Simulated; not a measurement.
# Ni: a strain scan

This session takes Ni and sets out to see how energy and stress answer to the strain pattern (1, -1, 0, 0, 0, 0).

Computed with an electronic-structure code (DFT PBEsol, scalar-relativistic, plane waves, PAW, unless a step's input says otherwise).

### 1 Starting point

Symmetry: Fm-3m, No. 225, cubic system. Conventional cell: a = 3.536 Å, b = 3.536 Å, c = 3.536 Å, α = 90.00°, β = 90.00°, γ = 90.00°. Ni (site symmetry m-3m) has 12 Ni at 2.50 Å as nearest neighbours.

Structure file:

```
CELL_PARAMETERS angstrom
0.00000 1.76795 1.76795
1.76795 0.00000 1.76795
1.76795 1.76795 0.00000
ATOMIC_POSITIONS crystal
Ni 0.00000 0.00000 0.00000
```

The cell is taken as given, not relaxed at this level.

### 2 Zero of energy

Reference values: F = -5804.9557 eV; pressure -12.24 GPa; largest force 0.000 eV/Å; gap on the mesh none (metal). It was computed beforehand with the settings of the runs below.

### 3 Next: a strain scan

The cell is strained by ε times the Voigt pattern (1, -1, 0, 0, 0, 0) (xx, yy, zz, yz, xz, xy; engineering shear), with fractional coordinates fixed (clamped ions). The stress on the pattern is the sum of the stress components weighted by it, tension positive.

### 4 Point ε = -0.1500

File input.yaml:

```yaml
crystal:
  lattice:
    - [0.0, 2.0331425, 1.76795]
    - [1.5027575, 0.0, 1.76795]
    - [1.5027575, 2.0331425, 0.0]
  atoms:
    - { symbol: Ni, position: [0.0, 0.0, 0.0], spin: 0.81 }
basis:
  ecutwfc: 420
kpoints:
  mp_grid: { grid: [22, 22, 22] }
hamiltonian:
  xc: pbesol
scf:
  occupations: { method: gaussian, width: 0.15 }
output:
  forces: true
  stress: true
  eigenvalues: true
  populations: true
magnetization:
  spin_polarized: true
```

Command:

```console
> dft run input.yaml --threads 1 --pin off --max-ram 2560MiB --backend cpu --events-out ev --progress --plain --runs-dir out
```

The log of the run, shortened:

```text
Warning: RAYON_NUM_THREADS=1 ignored (pool sized by the plan → 1); use --threads N
[...]
Pseudopotentials: kind: paw
Pseudopotential: Ni, paw, valence charge 18, recommended cutoff 420 eV (normal), Ni.paw
Functional definition: PBEsol
[...]
Crystal: 1 atoms, lattice volume = 10.803 Å³
Basis set: ecut = 420 eV, 211 PW (Γ), exchange–correlation on 40×32×36 points (8 copies of the dense FFT grid, shifted against one another)
Bands: 14, of which v1, the nominal top of the filled ones, is band 9 counted from 1 (8 counted from 0)
Symmetry: 8 space group operations
Space group: Fmmm (ITA 69), of the structure as read, at distance tolerance 2.2e-5 Å
Magnetic group: BNS 69.521 (UNI 619), of the structure as read, at distance tolerance 2.2e-5 Å
k-points: 1530 of 10648
[...]
Starting moments: Σ|m| = 0.81 μB on 1 of 1 site
[...]
SCF iter   1: F=—  HF=-5804.082944 eV  |F-HF|=—  |Δ(HF+E_count)|=         —  Δρ=7.54e-2 (↑4.06e-2 ↓7.54e-2)  dr2=8.67e-1  dr2_m=3.27e-2  M=0.789 μB ∫|m|=0.827 μB  β_m=0.30  ethr=3.10e-3  ⟨swp⟩=5.0  Hψ=222261  notcnv=0
[...]
SCF iter  12: F=-5804.812218 eV  HF=-5804.812218 eV  |F-HF|=4.37e-11  |Δ(HF+E_count)|=  3.04e-10  Δρ=1.08e-6 (↑2.77e-7 ↓1.08e-6)  dr2=5.51e-11  dr2_m=1.88e-11  M=0.549 μB ∫|m|=0.609 μB  ethr=1.00e-12  ⟨swp⟩=3.5  Hψ=141248  notcnv=0
[...]
the search or the solves at the SCF's close seem to have found levels that the self-consistency loop had missed (the run counts 1). By its estimate they hold under 1e-12 electrons; where the run keeps them, the occupations were computed again with them
SCF converged after 12 iterations
Magnetization: 0.5495 μB (9.2747 up, 8.7253 down)
Absolute magnetization: 0.6093 μB (∫|ρ↑−ρ↓|, with the PAW one-centre terms)
Spin contamination: 0.0043 ħ² per cell (⟨S²⟩ above its minimum at these occupations)
Per-site moments (μB) at R_I (Å): [(0.5778384967110253, 0.9571357692165061)]
Free energy (F): -5804.812218 eV
[...]
E sigma→0 (E₀):  -5804.801077 eV
Entropy (-TS):   -0.022282 eV (-22.282 meV/atom)
Fermi energy:    18.078036 eV
[...]
--- Forces (eV/Å), atoms counted from 1 ---
  atom   1  Ni     0.00000000     0.00000000    -0.00000000
[...]
--- Stress (GPa, compression-positive) ---
        3.929788       0.000000       0.000000
        0.000000     -24.588958       0.000000
        0.000000       0.000000       8.105290
  P = ⅓ Tr σ = -4.1846 GPa (-41.846 kbar)
--- Band table (eV; the first three rows and the last of 3060) ---
  k-point 0 ↑: bands = ["-85.0994", "-45.5034", "-45.4964", "-45.4671", "8.9452", "15.0034", "15.9101", "16.1187", "16.7667", "17.4712", "43.0557", "43.0589", "45.7931", "47.7333"]
[...]
--- Löwdin populations: 1 site ---
  site symbol       q [e]    m [muB]
     0     Ni     17.7752     0.5724
  spilling = 0.012490 (of n_electrons = 18.000000)
```

Wall time 53 s (1 thread of Arm Neoverse V2, shared host); peak memory 0.68 GiB.

By site:

```tsv
atom	moment in the atom's sphere (μB)	Löwdin electrons
Ni1	0.58	17.78
```

The Löwdin counts miss 0.22 of the 18 electrons, which the atomic orbitals do not span, so they are no charges.

### 5 ε = 0.1125

Edit input.yaml of step 4 so:

```diff
@@ -2,5 +2,5 @@
   lattice:
-    - [0.0, 2.0331425, 1.76795]
-    - [1.5027575, 0.0, 1.76795]
-    - [1.5027575, 2.0331425, 0.0]
+    - [0.0, 1.569055625, 1.76795]
+    - [1.966844375, 0.0, 1.76795]
+    - [1.966844375, 1.569055625, 0.0]
   atoms:
```

Command:

```console
> dft run input.yaml --threads 1 --pin off --max-ram 2560MiB --backend cpu --events-out ev --progress --plain --runs-dir out
```

The log of the run, shortened:

```text
Warning: RAYON_NUM_THREADS=1 ignored (pool sized by the plan → 1); use --threads N
[...]
Pseudopotentials: kind: paw
Pseudopotential: Ni, paw, valence charge 18, recommended cutoff 420 eV (normal), Ni.paw
Functional definition: PBEsol
[...]
Crystal: 1 atoms, lattice volume = 10.912 Å³
Basis set: ecut = 420 eV, 219 PW (Γ), exchange–correlation on 32×36×36 points (8 copies of the dense FFT grid, shifted against one another)
Bands: 14, of which v1, the nominal top of the filled ones, is band 9 counted from 1 (8 counted from 0)
Symmetry: 8 space group operations
Space group: Fmmm (ITA 69), of the structure as read, at distance tolerance 2.2e-5 Å
Magnetic group: BNS 69.521 (UNI 619), of the structure as read, at distance tolerance 2.2e-5 Å
k-points: 1530 of 10648
[...]
Starting moments: Σ|m| = 0.81 μB on 1 of 1 site
[...]
Absolute magnetization: 0.6711 μB (∫|ρ↑−ρ↓|, with the PAW one-centre terms)
Spin contamination: 0.0054 ħ² per cell (⟨S²⟩ above its minimum at these occupations)
Per-site moments (μB) at R_I (Å): [(0.6330181751337821, 0.9750703197560989)]
Free energy (F): -5804.871454 eV
[...]
E sigma→0 (E₀):  -5804.860400 eV
Entropy (-TS):   -0.022108 eV (-22.108 meV/atom)
Fermi energy:    17.877999 eV
[...]
--- Forces (eV/Å), atoms counted from 1 ---
  atom   1  Ni     0.00000000     0.00000000    -0.00000000
[...]
--- Stress (GPa, compression-positive) ---
      -22.626520       0.000000       0.000000
        0.000000       0.255406      -0.000000
        0.000000      -0.000000      -0.756403
  P = ⅓ Tr σ = -7.7092 GPa (-77.092 kbar)
--- Band table (eV; the first three rows and the last of 3060) ---
  k-point 0 ↑: bands = ["-85.3639", "-45.7760", "-45.7700", "-45.7390", "8.7837", "14.9189", "15.7217", "15.9456", "16.2626", "17.1613", "42.1226", "43.8479", "45.3492", "47.0545"]
[...]
--- Löwdin populations: 1 site ---
  site symbol       q [e]    m [muB]
     0     Ni     17.7746     0.6255
  spilling = 0.012525 (of n_electrons = 18.000000)
```

It took 48 s on 1 thread of Arm Neoverse V2, shared host; peak memory 0.68 GiB.

### 6 Point ε = -0.0750

Edit input.yaml of step 5 so:

```diff
@@ -2,5 +2,5 @@
   lattice:
-    - [0.0, 1.569055625, 1.76795]
-    - [1.966844375, 0.0, 1.76795]
-    - [1.966844375, 1.569055625, 0.0]
+    - [0.0, 1.90054625, 1.76795]
+    - [1.63535375, 0.0, 1.76795]
+    - [1.63535375, 1.90054625, 0.0]
   atoms:
```

Command:

```console
> dft run input.yaml --threads 1 --pin off --max-ram 2560MiB --backend cpu --events-out ev --progress --plain --runs-dir out
```

The log of the run, shortened:

```text
Warning: RAYON_NUM_THREADS=1 ignored (pool sized by the plan → 1); use --threads N
[...]
Pseudopotentials: kind: paw
Pseudopotential: Ni, paw, valence charge 18, recommended cutoff 420 eV (normal), Ni.paw
Functional definition: PBEsol
[...]
Crystal: 1 atoms, lattice volume = 10.990 Å³
Basis set: ecut = 420 eV, 215 PW (Γ), exchange–correlation on 36×36×36 points (8 copies of the dense FFT grid, shifted against one another)
Bands: 14, of which v1, the nominal top of the filled ones, is band 9 counted from 1 (8 counted from 0)
Symmetry: 8 space group operations
Space group: Fmmm (ITA 69), of the structure as read, at distance tolerance 2.2e-5 Å
Magnetic group: BNS 69.521 (UNI 619), of the structure as read, at distance tolerance 2.2e-5 Å
k-points: 1530 of 10648
[...]
Starting moments: Σ|m| = 0.81 μB on 1 of 1 site
[...]
Absolute magnetization: 0.7060 μB (∫|ρ↑−ρ↓|, with the PAW one-centre terms)
Spin contamination: 0.0062 ħ² per cell (⟨S²⟩ above its minimum at these occupations)
Per-site moments (μB) at R_I (Å): [(0.66245329268478, 0.9934340440456906)]
Free energy (F): -5804.916922 eV
[...]
E sigma→0 (E₀):  -5804.906297 eV
Entropy (-TS):   -0.021252 eV (-21.252 meV/atom)
Fermi energy:    17.745477 eV
[...]
--- Forces (eV/Å), atoms counted from 1 ---
  atom   1  Ni     0.00000000     0.00000000    -0.00000000
[...]
--- Stress (GPa, compression-positive) ---
       -3.637274       0.000000      -0.000000
        0.000000     -19.976527      -0.000000
       -0.000000      -0.000000      -7.069234
  P = ⅓ Tr σ = -10.2277 GPa (-102.277 kbar)
--- Band table (eV; the first three rows and the last of 3060) ---
  k-point 0 ↑: bands = ["-85.5494", "-45.9694", "-45.9564", "-45.9316", "8.6707", "14.9343", "15.4434", "15.8353", "16.0397", "16.8748", "41.4720", "44.2239", "45.0349", "46.0332"]
[...]
--- Löwdin populations: 1 site ---
  site symbol       q [e]    m [muB]
     0     Ni     17.7748     0.6538
  spilling = 0.012509 (of n_electrons = 18.000000)
```

Wall time 54 s (1 thread of Arm Neoverse V2, shared host); peak memory 0.68 GiB.

### 7 Point ε = 0.0375

Edit input.yaml of step 6 so:

```diff
@@ -2,5 +2,5 @@
   lattice:
-    - [0.0, 1.90054625, 1.76795]
-    - [1.63535375, 0.0, 1.76795]
-    - [1.63535375, 1.90054625, 0.0]
+    - [0.0, 1.701651875, 1.76795]
+    - [1.834248125, 0.0, 1.76795]
+    - [1.834248125, 1.701651875, 0.0]
   atoms:
```

Command:

```console
> dft run input.yaml --threads 1 --pin off --max-ram 2560MiB --backend cpu --events-out ev --progress --plain --runs-dir out
```

The log of the run, shortened:

```text
Warning: RAYON_NUM_THREADS=1 ignored (pool sized by the plan → 1); use --threads N
[...]
Pseudopotentials: kind: paw
Pseudopotential: Ni, paw, valence charge 18, recommended cutoff 420 eV (normal), Ni.paw
Functional definition: PBEsol
[...]
Crystal: 1 atoms, lattice volume = 11.036 Å³
Basis set: ecut = 420 eV, 207 PW (Γ), exchange–correlation on 36×36×36 points (8 copies of the dense FFT grid, shifted against one another)
Bands: 14, of which v1, the nominal top of the filled ones, is band 9 counted from 1 (8 counted from 0)
Symmetry: 8 space group operations
Space group: Fmmm (ITA 69), of the structure as read, at distance tolerance 2.2e-5 Å
Magnetic group: BNS 69.521 (UNI 619), of the structure as read, at distance tolerance 2.2e-5 Å
k-points: 1530 of 10648
[...]
Starting moments: Σ|m| = 0.81 μB on 1 of 1 site
[...]
Spin contamination: 0.0065 ħ² per cell (⟨S²⟩ above its minimum at these occupations)
Per-site moments (μB) at R_I (Å): [(0.6795201364939831, 1.0122035837284984)]
Free energy (F): -5804.945770 eV
[...]
E sigma→0 (E₀):  -5804.935596 eV
Entropy (-TS):   -0.020348 eV (-20.348 meV/atom)
Fermi energy:    17.668670 eV
[...]
--- Forces (eV/Å), atoms counted from 1 ---
  atom   1  Ni     0.00000000    -0.00000000     0.00000000
[...]
--- Stress (GPa, compression-positive) ---
      -16.383684       0.000000      -0.000000
        0.000000      -7.879312      -0.000000
       -0.000000      -0.000000     -10.953565
  P = ⅓ Tr σ = -11.7389 GPa (-117.389 kbar)
--- Band table (eV; the first three rows and the last of 3060) ---
  k-point 0 ↑: bands = ["-85.6639", "-46.0816", "-46.0710", "-46.0570", "8.6031", "15.0350", "15.2749", "15.4850", "16.1828", "16.6083", "41.0884", "44.4618", "44.8516", "45.2975"]
[...]
--- Löwdin populations: 1 site ---
  site symbol       q [e]    m [muB]
     0     Ni     17.7751     0.6710
  spilling = 0.012497 (of n_electrons = 18.000000)
```

Run time: 52 s. Hardware: 1 thread of Arm Neoverse V2, shared host; peak memory 0.68 GiB.

### 8 The scan collected

Collected from the runs (energy zero: the undisturbed cell):

```tsv
ε	ΔE (meV/atom)	stress on the pattern (GPa)	pressure (GPa)	moment (μB/cell)
-0.1500	143.5	-28.52	-4.2	0.55
-0.0750	38.8	-16.34	-10.2	0.63
0.0000	0.0	0.00	-12.2	0.65
0.0375	10.0	8.50	-11.7	0.64
0.1125	84.3	22.88	-7.7	0.60
```

### 9 Results

| quantity | value |
| --- | --- |
| slope of the stress at ε = 0, from the points at -0.0750, 0 and 0.0375 | 224 GPa |

**Reading.** From the stress slope, C11 + C22 − 2 C12 is about 224 GPa with the ions clamped. The step is wide, so higher orders mix in. The reference stands under -12.2 GPa, so this is no zero-stress constant. The undisturbed cell stays the lowest of the sampled points.
